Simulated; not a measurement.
# Cs2YTlBr6: normal modes

This session takes Cs2YTlBr6 and sets out to relax the cell and compute the harmonic modes.

Method: DFT PBEsol, scalar-relativistic, plane waves, PAW.

2 further runs of the same task are left out: 2 that didn't finish.

## Step 1: The structure to begin with

It takes space group Fm-3m (No. 225, cubic). The conventional cell has a = 12.044 Å, b = 12.044 Å, c = 12.044 Å, α = 90.00°, β = 90.00°, γ = 90.00°. Cs (site symmetry -43m) is surrounded by 12 Br at 4.26 Å. Y (site symmetry m-3m) has 6 Br at 2.80 Å as nearest neighbours. Around Tl (site symmetry m-3m) lie 6 Br at 3.22 Å. Around Br (site symmetry 4mm) lie 1 Y at 2.80 Å and 1 Tl at 3.22 Å.

Structure file:

```cif
data_structure
_symmetry_space_group_name_H-M 'Fm-3m'
_symmetry_Int_Tables_number 225
_cell_length_a 12.0443
_cell_length_b 12.0443
_cell_length_c 12.0443
_cell_angle_alpha 90.000
_cell_angle_beta 90.000
_cell_angle_gamma 90.000
_cell_volume 1747.22
loop_
_atom_site_label
_atom_site_type_symbol
_atom_site_symmetry_multiplicity
_atom_site_Wyckoff_symbol
_atom_site_fract_x
_atom_site_fract_y
_atom_site_fract_z
_atom_site_occupancy
Cs1 Cs 8 c 0.25000 0.25000 0.75000 1
Y1 Y 4 a 0.00000 0.00000 0.00000 1
Tl1 Tl 4 b 0.50000 0.00000 0.00000 1
Br1 Br 24 e 0.23258 0.00000 0.00000 1
```

Source of the structure: the Materials Project (structure only).

## Step 2: Probe: one point at the start

File input.yaml:

```yaml
crystal:
  lattice:
    - [0.0, 6.022166, 6.022166]
    - [6.022166, 0.0, 6.022166]
    - [6.022166, 6.022166, 0.0]
  atoms:
    - { symbol: Cs, position: [0.75, 0.75, 0.75] }
    - { symbol: Cs, position: [0.25, 0.25, 0.25] }
    - { symbol: "Y", position: [0.0, 0.0, 0.0] }
    - { symbol: Tl, position: [0.5, 0.5, 0.5] }
    - { symbol: Br, position: [0.767424, 0.232576, 0.232576] }
    - { symbol: Br, position: [0.232576, 0.232576, 0.767424] }
    - { symbol: Br, position: [0.232576, 0.767424, 0.767424] }
    - { symbol: Br, position: [0.232576, 0.767424, 0.232576] }
    - { symbol: Br, position: [0.767424, 0.232576, 0.767424] }
    - { symbol: Br, position: [0.767424, 0.767424, 0.232576] }
basis:
  ecutwfc: 420
kpoints:
  mp_grid: { grid: [4, 4, 4] }
hamiltonian:
  xc: pbesol
scf:
  occupations: { method: gaussian, width: 0.1 }
output:
  forces: true
  stress: true
  eigenvalues: true
```

Launch:

```sh
$ dft run input.yaml --threads 2 --pin off --max-ram 5120MiB --backend cpu --events-out ev --progress --plain --runs-dir out
```

Standard output, shortened:

```text
[...]
SCF converged after 6 iterations
Free energy (F): -42697.585040 eV
[...]
E sigma→0 (E₀):  -42697.585040 eV
Fermi energy:    3.548440 eV
[...]
--- Forces (eV/Å), atoms counted from 1 ---
  atom   1  Cs     0.00000000     0.00000000     0.00000000
  atom   2  Cs     0.00000000     0.00000000     0.00000000
  atom   3  Y     -0.00000000     0.00000000     0.00000000
  atom   4  Tl     0.00000000    -0.00000000     0.00000000
  atom   5  Br    -0.10932784    -0.00000000     0.00000000
  atom   6  Br     0.00000000     0.00000000    -0.10932784
  atom   7  Br     0.10932784     0.00000000    -0.00000000
  atom   8  Br     0.00000000    -0.10932784    -0.00000000
[...]
--- Stress (GPa, compression-positive) ---
       -1.184480       0.000000      -0.000000
        0.000000      -1.184480      -0.000000
        0.000000       0.000000      -1.184480
  P = ⅓ Tr σ = -1.1845 GPa (-11.845 kbar)
--- Band table (eV; the first three rows and the last of 8) ---
[...]
```

It took 7 s on 2 threads of Arm Neoverse V1, shared host; peak memory 0.81 GiB.

The probe gives pressure -1.2 GPa, largest force 0.11 eV/Å, gap on this mesh 3.64 eV.

(Continued in part 2 of 3.)
